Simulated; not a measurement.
**SrO: stress in a strained cell**

SrO is deformed so: equal xx and yy strain of -1 %. What stress and forces result, by LAPW, PAW and all-electron datasets made for the crystal?

Method: DFT LDA, scalar-relativistic.

## 1. The starting structure

Symmetry: Fm-3m, No. 225, cubic system. Conventional cell: a = 5.140 Å, b = 5.140 Å, c = 5.140 Å, α = 90.00°, β = 90.00°, γ = 90.00°. Sr (site symmetry m-3m) is surrounded by 6 O at 2.57 Å. O (site symmetry m-3m) has 6 Sr at 2.57 Å as nearest neighbours.

Coordinates:

```
CELL_PARAMETERS angstrom
0.00000 2.56980 2.56980
2.56980 0.00000 2.56980
2.56980 2.56980 0.00000
ATOMIC_POSITIONS crystal
Sr 0.00000 0.00000 0.00000
O 0.50000 0.50000 0.50000
```

Atoms are numbered in the order of the input: Sr1, O2.

## 2. The deformed structure

Space group Fm-3m before, I4/mmm after.

## 3. LAPW, all electrons

File input.yaml:

```yaml
crystal:
  lattice:
    - [0.0, 2.544102, 2.5698]
    - [2.544102, 0.0, 2.5698]
    - [2.544102, 2.544102, 0.0]
  atoms:
    - { symbol: Sr, position: [0.0, 0.0, 0.0] }
    - { symbol: O, position: [0.5, 0.5, 0.5] }
kpoints:
  mp_grid: { grid: [8, 8, 8] }
  band_path:
    path:
      - [0.0, 0.0, 0.0]
      - [0.0, 0.5, 0.5]
      - [0.25, 0.75, 0.5]
      - [0.0, 0.5, 0.0]
      - [0.0, 0.0, 0.0]
      - [0.5, 0.5, 0.0]
      - [0.3725125, 0.6274875, 0.0]
      - [-0.3725125, 0.3725125, 0.0]
      - [0.0, 0.0, 0.0]
    npoints: 5
scf:
  occupations: { method: fermi_dirac, width: 0.02 }
hamiltonian:
  xc: lda
  pseudopotentials: { kind: all_electron, lapw: { basis_error: 0.00025 } }
output:
  forces: true
  stress: true
  eigenvalues: true
```

Started as:

```
> dft run input.yaml --threads 1 --pin off --max-ram 3072MiB --backend cpu --events-out ev --progress --plain --runs-dir out
```

Log, shortened:

```text
LAPW: plane waves up to 8.233 Å⁻¹, error target 2.5e-4 eV per atom; small_component_spin mean_spin; O in spheres of 1.231 Å, 6 of its electrons in bands, Dirac shells []; Sr in spheres of 1.314 Å, 28 of its electrons in bands, Dirac shells []
[...]
Pseudopotentials: kind: all_electron
Pseudopotential: Sr, LAPW, valence charge 28, Koelling and Harmon's equation, gaussian nucleus
Pseudopotential: O, LAPW, valence charge 6, Koelling and Harmon's equation, gaussian nucleus
Functional definition: SPW92
[...]
Crystal: 2 atoms, lattice volume = 33.266 Å³
Basis set: ecut = 258.24887016840916 eV, 331 PW (Γ), exchange–correlation at level 2
Bands: 21, of which v1, the nominal top of the filled ones, is band 17 counted from 1 (16 counted from 0)
Symmetry: 16 space group operations
Space group: I4/mmm (ITA 139), of the structure as read, at distance tolerance 3.2e-5 Å
k-points: 59 of 512
[...]
SCF iter   1: F=—  HF=-88460.935332 eV  |F-HF|=—  |Δ(HF+E_count)|=         —  Δρ=7.21e-2  dr2=2.61e0  ethr=7.68e-3  ⟨swp⟩=2.0  Hψ=7724  notcnv=0
[...]
the basis was enlarged: its passes take 139.1 KiB over the memory plan, 1 of 1 planned eigensolver slots
[...]
SCF iter   8: F=-88458.829923 eV  HF=-88458.829924 eV  |F-HF|=7.96e-8  |Δ(HF+E_count)|=   3.98e-6  Δρ=9.13e-6  dr2=4.29e-8  ethr=1.95e-8  ⟨swp⟩=2.1  Hψ=3544  notcnv=0
[...]
NSCF: frozen V_eff on 41 k-points
SCF converged after 8 iterations
Free energy (F): -88458.829923 eV
[...]
E sigma→0 (E₀):  -88458.829923 eV
Fermi energy:    10.835044 eV
[...]
--- Forces (eV/Å), atoms counted from 1 ---
  atom   1  Sr     0.00000000     0.00000000     0.00000000
  atom   2  O      0.00000000     0.00000000     0.00000000
[...]
--- Stress (GPa, compression-positive) ---
       -1.908133       0.000000       0.000000
        0.000000      -1.908133       0.000000
        0.000000       0.000000      -3.256332
  P = ⅓ Tr σ = -2.3575 GPa (-23.575 kbar)
--- Band table (eV; the first three rows and the last of 59) ---
  k-point 0: bands = ["-314.0071", "-237.0456", "-237.0432", "-237.0432", "-109.6138", "-109.6138", "-109.6120", "-109.6096", "-109.6070", "-22.7596", "-5.5134", "-4.3927", "-4.3890", "-4.3890", "9.2354", "9.2740", "9.2740", "13.2245", "15.4207", "15.5010", "15.5010"]
[...]
```

It took 9.1 s on 1 thread of Intel Xeon Platinum 8488C (Sapphire Rapids), shared host; peak memory 0.37 GiB.

In short: pressure -2.36 GPa; gap 3.12 eV, indirect from Γ to X.

## 4. PAW with frozen cores

File input.yaml:

```yaml
crystal:
  lattice:
    - [0.0, 2.544102, 2.5698]
    - [2.544102, 0.0, 2.5698]
    - [2.544102, 2.544102, 0.0]
  atoms:
    - { symbol: Sr, position: [0.0, 0.0, 0.0] }
    - { symbol: O, position: [0.5, 0.5, 0.5] }
kpoints:
  mp_grid: { grid: [8, 8, 8] }
scf:
  occupations: { method: fermi_dirac, width: 0.02 }
hamiltonian:
  xc: lda
  pseudopotentials: { kind: paw }
output:
  forces: true
  stress: true
  eigenvalues: true
  efg: { contact_densities: true }
```

Started as:

```
> dft run input.yaml --threads 1 --pin off --max-ram 3072MiB --backend cpu --events-out ev --progress --plain --runs-dir out
```

Log, shortened:

```text
Sr: output.efg is read without spin–orbit coupling, which moves field gradients at and beside such atoms by some per cent and up to a factor of two; PAW files take it under magnetization.noncollinear and magnetization.spin_orbit
[...]
Pseudopotentials: kind: paw
Pseudopotential: Sr, paw, valence charge 10, recommended cutoff 420 eV (normal)
Pseudopotential: O, paw, valence charge 6, recommended cutoff 420 eV (normal)
[... 1 set-up line as earlier in the session ...]
[...]
Crystal: 2 atoms, lattice volume = 33.266 Å³
Basis set: ecut = 420 eV, 645 PW (Γ)
Bands: 12, of which v1, the nominal top of the filled ones, is band 8 counted from 1 (7 counted from 0)
[... 2 set-up lines as earlier in the session ...]
k-points: 59 of 512
[...]
Fermi energy:    9.331814 eV
[...]
--- Forces (eV/Å), atoms counted from 1 ---
  atom   1  Sr    -0.00000000     0.00000000     0.00000000
  atom   2  O      0.00000000    -0.00000000    -0.00000000
[...]
--- Stress (GPa, compression-positive) ---
       -1.919755       0.000000       0.000000
        0.000000      -1.919755       0.000000
        0.000000       0.000000      -3.264342
  P = ⅓ Tr σ = -2.3680 GPa (-23.680 kbar)
--- PAW observables at the nuclei: V_zz in 10²¹ V/m², potentials from the cell's mean, atoms counted from 1 ---
  atom   1  Sr V_zz =    +1.077635   η = 0.0000   by run symmetry: allowed
            electrostatic potential = -5512.325440 V   contact ρ = 399267.294904 e/Å³
  atom   2  O  V_zz =    +0.346198   η = 0.0000   by run symmetry: allowed
            electrostatic potential = -625.768075 V   contact ρ = 2125.056965 e/Å³
--- Band table (eV; the first three rows and the last of 59) ---
  k-point 0: bands = ["-24.2664", "-7.0189", "-5.8988", "-5.8950", "-5.8950", "7.7315", "7.7699", "7.7699", "11.7189", "13.9183", "13.9985", "13.9985"]
[...]
```

Run time: 2.2 s. Hardware: 1 thread of Intel Xeon Platinum 8488C (Sapphire Rapids), shared host; peak memory 0.38 GiB.

Result: pressure -2.37 GPa; gap on the k mesh 3.12 eV; Vzz Sr1 1.08 (η = 0.00), O2 0.35 (η = 0.00) (10²¹ V/m²).

## 5. All-electron PAW on datasets made for the crystal

input.yaml: that of step 4 with these lines changed.

```diff
@@ -14,3 +14,3 @@
   xc: lda
-  pseudopotentials: { kind: paw }
+  pseudopotentials: { kind: all_electron, datasets: crystal }
 output:
```

Started as:

```
> dft run input.yaml --threads 1 --pin off --max-ram 3072MiB --backend cpu --events-out ev --progress --plain --runs-dir out
```

Log, shortened:

```text
[...]
Sr: output.efg is read without spin–orbit coupling, which moves field gradients at and beside such atoms by some per cent and up to a factor of two; PAW files take it under magnetization.noncollinear and magnetization.spin_orbit
[...]
[... 1 set-up line as earlier in the session ...]
Pseudopotential: Sr, paw, valence charge 10, recommended cutoff 300 eV (normal), Koelling and Harmon's equation, gaussian nucleus
Pseudopotential: O, paw, valence charge 6, recommended cutoff 300 eV (normal), Koelling and Harmon's equation, gaussian nucleus
[... 1 set-up line as earlier in the session ...]
[...]
Crystal: 2 atoms, lattice volume = 33.266 Å³
Basis set: ecut = 300 eV, 395 PW (Γ)
Bands: 12, of which v1, the nominal top of the filled ones, is band 8 counted from 1 (7 counted from 0)
[... 2 set-up lines as earlier in the session ...]
[...]
--- Forces (eV/Å), atoms counted from 1 ---
  atom   1  Sr    -0.00000000    -0.00000000     0.00000000
  atom   2  O      0.00000000     0.00000000     0.00000000
[...]
--- Stress (GPa, compression-positive) ---
       -1.908540       0.000000       0.000000
        0.000000      -1.908540       0.000000
        0.000000       0.000000      -3.256583
  P = ⅓ Tr σ = -2.3579 GPa (-23.579 kbar)
--- PAW observables at the nuclei: V_zz in 10²¹ V/m², potentials from the cell's mean, atoms counted from 1 ---
  atom   1  Sr V_zz =    +1.078426   η = 0.0000   by run symmetry: allowed
            electrostatic potential = -5508.165820 V   contact ρ = 399329.528726 e/Å³
  atom   2  O  V_zz =    +0.346890   η = 0.0000   by run symmetry: allowed
            electrostatic potential = -623.765652 V   contact ρ = 2125.573450 e/Å³
--- Band table (eV; the first three rows and the last of 59) ---
  k-point 0: bands = ["-22.7596", "-5.5135", "-4.3927", "-4.3890", "-4.3890", "9.2353", "9.2739", "9.2739", "13.2245", "15.4207"]
[...]
```

Run time: 4.1 s. Hardware: 1 thread of Intel Xeon Platinum 8488C (Sapphire Rapids), shared host; peak memory 0.44 GiB.

In short: pressure -2.36 GPa; gap on the k mesh 3.12 eV; Vzz Sr1 1.08 (η = 0.00), O2 0.35 (η = 0.00) (10²¹ V/m²).

## 6. Stress and forces compared

Stress (GPa, compression positive):

```csv
method,xx,yy,zz,yz,xz,xy
LAPW,-1.91,-1.91,-3.26,0.00,0.00,0.00
PAW,-1.92,-1.92,-3.26,0.00,0.00,0.00
crystal datasets,-1.91,-1.91,-3.26,0.00,0.00,0.00
```

```
          method  pressure (GPa)  gap on the k mesh (eV)  Vzz Sr1 (10²¹ V/m²)  Vzz O2 (10²¹ V/m²)  SCF cycles, all passes
            LAPW           -2.36                    3.12                    –                   –                       8
             PAW           -2.37                    3.12                 1.08                0.35                       6
crystal datasets           -2.36                    3.12                 1.08                0.35                       9
```

## 7. Results

```
                                 quantity                                              value
                                 pressure  LAPW -2.36, PAW -2.37, crystal datasets -2.36 GPa
largest shear or deviatoric stress (LAPW)                                           0.90 GPa
```

**Reading.** The largest part of the stress beyond the pressure is 0.90 GPa in size, in the zz component; the atoms are carried along and not relaxed. No run of the undeformed cell stands beside it, so the pressure holds what the given cell had before the change. PAW: stress within 0.01 GPa of LAPW. Crystal datasets: stress within 0.01 GPa of LAPW.
